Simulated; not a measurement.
# Cu(C2H4)(NH2) (C₂H₆CuN): single points with varied inputs

How do the results and run time of Cu(C2H4)(NH2) (C₂H₆CuN) respond when the settings are drawn wide?

Method: the settings change from run to run; program: unnamed code, Gaussian basis.

## (1) The relaxed structure

An earlier PBE0-D4/def2-SVP relaxation fixed the geometry.

10 atoms, charge 0, spin multiplicity 1.

Atoms are counted from 1 here; the program's logs count them from 0.

Bond lengths: Cu1–C2 2.008 Å, Cu1–C3 2.007 Å, Cu1–N8 1.783 Å, C2–C3 1.383 Å, C2–H4 1.095 Å, C2–H5 1.095 Å, C3–H6 1.095 Å, C3–H7 1.095 Å, N8–H9 1.015 Å, N8–H10 1.015 Å. Angles: C2–Cu1–C3 40.3°, C2–Cu1–N8 160.0°, C3–Cu1–N8 159.7°, Cu1–C2–C3 69.8°, Cu1–C2–H4 106.9°, Cu1–C2–H5 106.9°, C3–C2–H4 121.2°, C3–C2–H5 121.2°, H4–C2–H5 115.8°, Cu1–C3–C2 69.9°, Cu1–C3–H6 106.9°, Cu1–C3–H7 106.9°, C2–C3–H6 121.2°, C2–C3–H7 121.2°, H6–C3–H7 115.8°, Cu1–N8–H9 125.8°, Cu1–N8–H10 125.8°, H9–N8–H10 108.4°.

## (2) wB97X-V/6-31G

Set apart from the defaults: a point charge of -1.00 e beside it, the search for lower states set to off.

Contents of in.yaml:

```yaml
crystal:
  periodic: [false, false, false]
  atoms:
    - {symbol: Cu, position_ang: [0.000262, 0.005146, -0.529914]}
    - {symbol: C, position_ang: [-0.050583, 0.685871, 1.358848]}
    - {symbol: C, position_ang: [0.048441, -0.693731, 1.351343]}
    - {symbol: H, position_ang: [0.834202, 1.317062, 1.494094]}
    - {symbol: H, position_ang: [-1.016744, 1.184035, 1.492501]}
    - {symbol: H, position_ang: [-0.836515, -1.326491, 1.477952]}
    - {symbol: H, position_ang: [1.014396, -1.193520, 1.480450]}
    - {symbol: N, position_ang: [0.001689, 0.009148, -2.312896]}
    - {symbol: H, position_ang: [-0.818721, -0.049784, -2.906925]}
    - {symbol: H, position_ang: [0.823562, 0.062254, -2.905442]}
basis:
  gaussian: {orbitals: 6-31G, point_charges: [{charge: -1.00, position_ang: [4.099, 0.834, 0.086]}]}
hamiltonian: {xc: {name: wB97X-V}}
scf: {lower_state_search: off}
output: {forces: true}
```

Run with:

```console
$ dft run in.yaml --threads 4 --pin off --events-out ev --progress --plain --max-ram 3916MiB
```

Standard output (excerpt; [...] marks lines left out):

```text
Functional definition: wB97X-V
  name "wB97X-V"
  cite "Mardirossian & Head-Gordon, Phys. Chem. Chem. Phys. 16, 9904 (2014) doi:10.1039/C3CP54374A"
  cite "Becke, J. Chem. Phys. 107, 8554 (1997) doi:10.1063/1.475007"
  cite "Vydrov & Van Voorhis, J. Chem. Phys. 133, 244103 (2010) doi:10.1063/1.3521275"
[...]
      + integral(e_c_pw_opposite_spin*poly(b97_u_opposite, cos0, cos1)) + vv10(b, c)
[...]
864 factors; integrals over basis functions are off by at most 2.4e-4 eV
241 factors; integrals over basis functions are off by at most 1.9e-4 eV
[...]
mean field -48288.32478646 eV, -1774.5632049003 hartree, gradient 9.9e-6 eV, S^2 0.000000; 0 other end points of the search recorded, 0 dependent functions left out
[...]
reference -48288.32478409 eV, -1774.5632048130 hartree; 27, 27 occupied and 41, 41 virtual orbitals, 864 factors
Total energy: -48288.32478409 eV, -1774.5632048130 hartree
Atom 0 at     0.000262     0.005146    -0.529914 Å, force     0.417712     0.066924     0.537838 eV/Å
Atom 1 at    -0.050583     0.685871     1.358848 Å, force    -0.034625     0.779612    -0.718787 eV/Å
Atom 2 at     0.048441    -0.693731     1.351343 Å, force     0.032882    -0.761855    -0.773974 eV/Å
Atom 3 at     0.834202     1.317062     1.494094 Å, force    -0.161184    -0.225135     0.022618 eV/Å
Atom 4 at    -1.016744     1.184035     1.492501 Å, force     0.192753    -0.119255     0.159688 eV/Å
Atom 5 at    -0.836515    -1.326491     1.477952 Å, force     0.188931     0.127452     0.171524 eV/Å
Atom 6 at     1.014396    -1.193520     1.480450 Å, force    -0.227517     0.201463     0.076438 eV/Å
Atom 7 at     0.001689     0.009148    -2.312896 Å, force    -0.345217    -0.080235     0.078525 eV/Å
Atom 8 at    -0.818721    -0.049784    -2.906925 Å, force    -0.078778    -0.008678     0.073154 eV/Å
Atom 9 at     0.823562     0.062254    -2.905442 Å, force     0.171160     0.051578     0.298161 eV/Å
Dipole moment:     0.267631     0.057445     0.375922 e Å
Checks for a lower state left out: stability, starts, cluster_reference, orbital_swaps, neighbouring_geometries, increment
```

Run time: 3.3 s. Hardware: 4 threads of Arm Neoverse V2, shared host.

Largest force 1.087 eV/Å, dipole 2.23 D.

## (3) BHLYP/6-31G*

This run has high accuracy.

Changes to in.yaml since step 2:

```diff
@@ -14,5 +14,6 @@
 basis:
-  gaussian: {orbitals: 6-31G, point_charges: [{charge: -1.00, position_ang: [4.099, 0.834, 0.086]}]}
-hamiltonian: {xc: {name: wB97X-V}}
-scf: {lower_state_search: off}
+  gaussian: {orbitals: "6-31G*"}
+hamiltonian: {xc: {name: BHLYP}}
+accuracy: high
+scf: {omitted_lower_state_checks: [starts]}
 output: {forces: true}
```

Same command.

Standard output (excerpt; [...] marks lines left out):

```text
Functional definition: BHLYP
  name "BHLYP"
  cite "Becke, J. Chem. Phys. 98, 1372 (1993) doi:10.1063/1.464304"
  cite "Becke, Phys. Rev. A 38, 3098 (1988) doi:10.1103/PhysRevA.38.3098"
  cite "Lee, Yang & Parr, Phys. Rev. B 37, 785 (1988) doi:10.1103/PhysRevB.37.785"
[...]
2083 factors; integrals over basis functions are off by at most 7.6e-9 eV
[...]
mean field -48290.30885133 eV, -1774.6361179393 hartree, gradient 3.4e-8 eV, S^2 0.000000; 0 other end points of the search recorded, 0 dependent functions left out
[...]
reference -48290.30888107 eV, -1774.6361190325 hartree; 27, 27 occupied and 66, 66 virtual orbitals, 2083 factors
Total energy: -48290.30888107 eV, -1774.6361190325 hartree
Atom 0 at     0.000262     0.005146    -0.529914 Å, force    -0.000457    -0.003531     0.702333 eV/Å
Atom 1 at    -0.050583     0.685871     1.358848 Å, force     0.008460    -0.095402    -0.567994 eV/Å
Atom 2 at     0.048441    -0.693731     1.351343 Å, force    -0.007568     0.099195    -0.567754 eV/Å
Atom 3 at     0.834202     1.317062     1.494094 Å, force    -0.487473    -0.334525     0.031396 eV/Å
Atom 4 at    -1.016744     1.184035     1.492501 Å, force     0.529510    -0.260184     0.029916 eV/Å
Atom 5 at    -0.836515    -1.326491     1.477952 Å, force     0.487720     0.334374     0.038064 eV/Å
Atom 6 at     1.014396    -1.193520     1.480450 Å, force    -0.529908     0.260252     0.034146 eV/Å
Atom 7 at     0.001689     0.009148    -2.312896 Å, force     0.000354    -0.005720    -0.190392 eV/Å
Atom 8 at    -0.818721    -0.049784    -2.906925 Å, force     0.393146     0.028351     0.245507 eV/Å
Atom 9 at     0.823562     0.062254    -2.905442 Å, force    -0.393783    -0.022810     0.244778 eV/Å
Dipole moment:    -0.000199    -0.003917     0.455276 e Å
Checks for a lower state left out: starts
```

It took 5.5 s on 4 threads of Arm Neoverse V2, shared host.

Largest force 0.702 eV/Å, dipole 2.19 D.

## (4) r2SCAN/6-31G

Set apart from the defaults: atoms shaken by 0.15 Å, rVV10 dispersion.

Contents of in.yaml:

```yaml
crystal:
  periodic: [false, false, false]
  atoms:
    - {symbol: Cu, position_ang: [-0.002230, 0.169297, -0.410849]}
    - {symbol: C, position_ang: [-0.033937, 0.787325, 1.278058]}
    - {symbol: C, position_ang: [-0.151614, -0.462075, 1.518965]}
    - {symbol: H, position_ang: [0.606991, 1.193856, 1.360530]}
    - {symbol: H, position_ang: [-1.014790, 1.211819, 1.647421]}
    - {symbol: H, position_ang: [-0.857104, -1.374177, 1.699745]}
    - {symbol: H, position_ang: [1.026030, -1.488614, 1.607214]}
    - {symbol: N, position_ang: [-0.014831, 0.324779, -2.439537]}
    - {symbol: H, position_ang: [-0.665650, 0.029926, -3.146142]}
    - {symbol: H, position_ang: [0.557812, 0.005898, -2.920462]}
basis:
  gaussian: {orbitals: 6-31G}
hamiltonian: {xc: {name: r2SCAN}, dispersion: rvv10}
scf: {omitted_lower_state_checks: [starts]}
```

Same command.

Standard output (excerpt; [...] marks lines left out):

```text
Functional definition: r2SCAN+rVV10
  name "r2SCAN+rVV10"
  cite "Furness, Kaplan, Ning, Perdew & Sun, J. Phys. Chem. Lett. 11, 8208 (2020) doi:10.1021/acs.jpclett.0c02405"
  cite "Furness, Kaplan, Ning, Perdew & Sun, J. Phys. Chem. Lett. 11, 9248 (2020) doi:10.1021/acs.jpclett.0c03077"
  cite "Vydrov & Van Voorhis, J. Chem. Phys. 133, 244103 (2010) doi:10.1063/1.3521275"
  cite "Sabatini, Gorni & de Gironcoli, Phys. Rev. B 87, 041108(R) (2013) doi:10.1103/PhysRevB.87.041108"
  cite "Ning et al., Phys. Rev. B 106, 075422 (2022) doi:10.1103/PhysRevB.106.075422"
  parent "r2scan"
[...]
861 factors; integrals over basis functions are off by at most 2.6e-4 eV
[...]
mean field -48279.46308462 eV, -1774.2375433643 hartree, gradient 5.2e-5 eV, S^2 0.000000; 0 other end points of the search recorded, 0 dependent functions left out
reference -48279.46309984 eV, -1774.2375439237 hartree; 27, 27 occupied and 41, 41 virtual orbitals, 861 factors
Total energy: -48279.46309984 eV, -1774.2375439237 hartree
Checks for a lower state left out: starts
```

Run time: 2.4 s. Hardware: 4 threads of Arm Neoverse V2, shared host.

## (5) r2SCANh/def2-SVP

Options: multiplicity 3, coordinates scaled by 1.12, D4 dispersion, the search for lower states set to off.

Contents of in.yaml:

```yaml
crystal:
  periodic: [false, false, false]
  atoms:
    - {symbol: Cu, position_ang: [0.000294, 0.005763, -0.593504]}
    - {symbol: C, position_ang: [-0.056653, 0.768176, 1.521909]}
    - {symbol: C, position_ang: [0.054254, -0.776979, 1.513505]}
    - {symbol: H, position_ang: [0.934307, 1.475109, 1.673386]}
    - {symbol: H, position_ang: [-1.138753, 1.326119, 1.671601]}
    - {symbol: H, position_ang: [-0.936897, -1.485670, 1.655306]}
    - {symbol: H, position_ang: [1.136123, -1.336742, 1.658104]}
    - {symbol: N, position_ang: [0.001892, 0.010246, -2.590443]}
    - {symbol: H, position_ang: [-0.916967, -0.055758, -3.255756]}
    - {symbol: H, position_ang: [0.922389, 0.069724, -3.254095]}
basis:
  gaussian: {orbitals: def2-SVP}
magnetization: {spin_polarized: true, initial_magnetization: 2}
hamiltonian: {xc: {name: r2SCANh}, dispersion: d4}
scf: {lower_state_search: off}
output: {forces: true}
```

The command is unchanged.

Standard output (excerpt; [...] marks lines left out):

```text
Functional definition: r2SCANh
  name "r2SCANh"
  cite "Bursch, Neugebauer, Ehlert & Grimme, J. Chem. Phys. 156, 134105 (2022) doi:10.1063/5.0086040"
  cite "Furness, Kaplan, Ning, Perdew & Sun, J. Phys. Chem. Lett. 11, 8208 (2020) doi:10.1021/acs.jpclett.0c02405"
  cite "Furness, Kaplan, Ning, Perdew & Sun, J. Phys. Chem. Lett. 11, 9248 (2020) doi:10.1021/acs.jpclett.0c03077"
  parent r2scan
[...]
1094 factors; integrals over basis functions are off by at most 1.3e-3 eV
[...]
mean field -48285.62052606 eV, -1774.4638251635 hartree, gradient 8.7e-6 eV, S^2 2.017810; 0 other end points of the search recorded, 0 dependent functions left out
[...]
reference -48285.62054416 eV, -1774.4638258286 hartree; 28, 26 occupied and 75, 77 virtual orbitals, 1094 factors
Total energy: -48285.66310288 eV, -1774.4653898330 hartree
[...]
Atom 1 at    -0.056653     0.768176     1.521909 Å, force    -0.044146     0.600051    -0.514786 eV/Å
Atom 2 at     0.054254    -0.776979     1.513505 Å, force     0.045066    -0.598922    -0.529445 eV/Å
Atom 3 at     0.934307     1.475109     1.673386 Å, force    -2.602099    -1.954238    -0.149065 eV/Å
Atom 4 at    -1.138753     1.326119     1.671601 Å, force     2.854885    -1.561193    -0.144590 eV/Å
Atom 5 at    -0.936897    -1.485670     1.655306 Å, force     2.601721     1.956900    -0.120997 eV/Å
Atom 6 at     1.136123    -1.336742     1.658104 Å, force    -2.854273     1.564200    -0.128700 eV/Å
Atom 7 at     0.001892     0.010246    -2.590443 Å, force     0.003247    -0.024601    -1.974715 eV/Å
Atom 8 at    -0.916967    -0.055758    -3.255756 Å, force     2.992073     0.214268     1.895195 eV/Å
Atom 9 at     0.922389     0.069724    -3.254095 Å, force    -2.996703    -0.194768     1.889786 eV/Å
Dipole moment:     0.000945     0.002576    -1.133915 e Å
Checks for a lower state left out: stability, starts, cluster_reference, orbital_swaps, neighbouring_geometries, increment
```

Wall time 3.9 s (4 threads of Arm Neoverse V2, shared host).

Largest force 3.548 eV/Å, dipole 5.45 D, ⟨S²⟩ 2.018.

## (6) The runs in one table

```tsv
level	charge	multiplicity	geometry	functions	energy (eV)	time
wB97X-V/6-31G	0	1	relaxed, point charge	68	-48288.325	3.3 s
BHLYP/6-31G*	0	1	relaxed	93	-48290.309	5.5 s
r2SCAN/6-31G	0	1	shaken	68	-48279.463	2.4 s
r2SCANh/def2-SVP	0	3	scaled	103	-48285.663	3.9 s
```

## (7) Outcome

| quantity | value |
| --- | --- |
| runs | 4 |
| quickest | r2SCAN/6-31G, 2.4 s |
| slowest | BHLYP/6-31G*, 5.5 s |

What this shows: The runs differ in state or geometry as well as level, so their energies can't be set against each other. BHLYP/6-31G* took 2 times as long as r2SCAN/6-31G. The jobs differ in tasks and options as well as level. At the PBE0-D4/def2-SVP geometry and in the same state, runs without warnings or point charges leave forces up to 0.70 eV/Å (BHLYP/6-31G*).
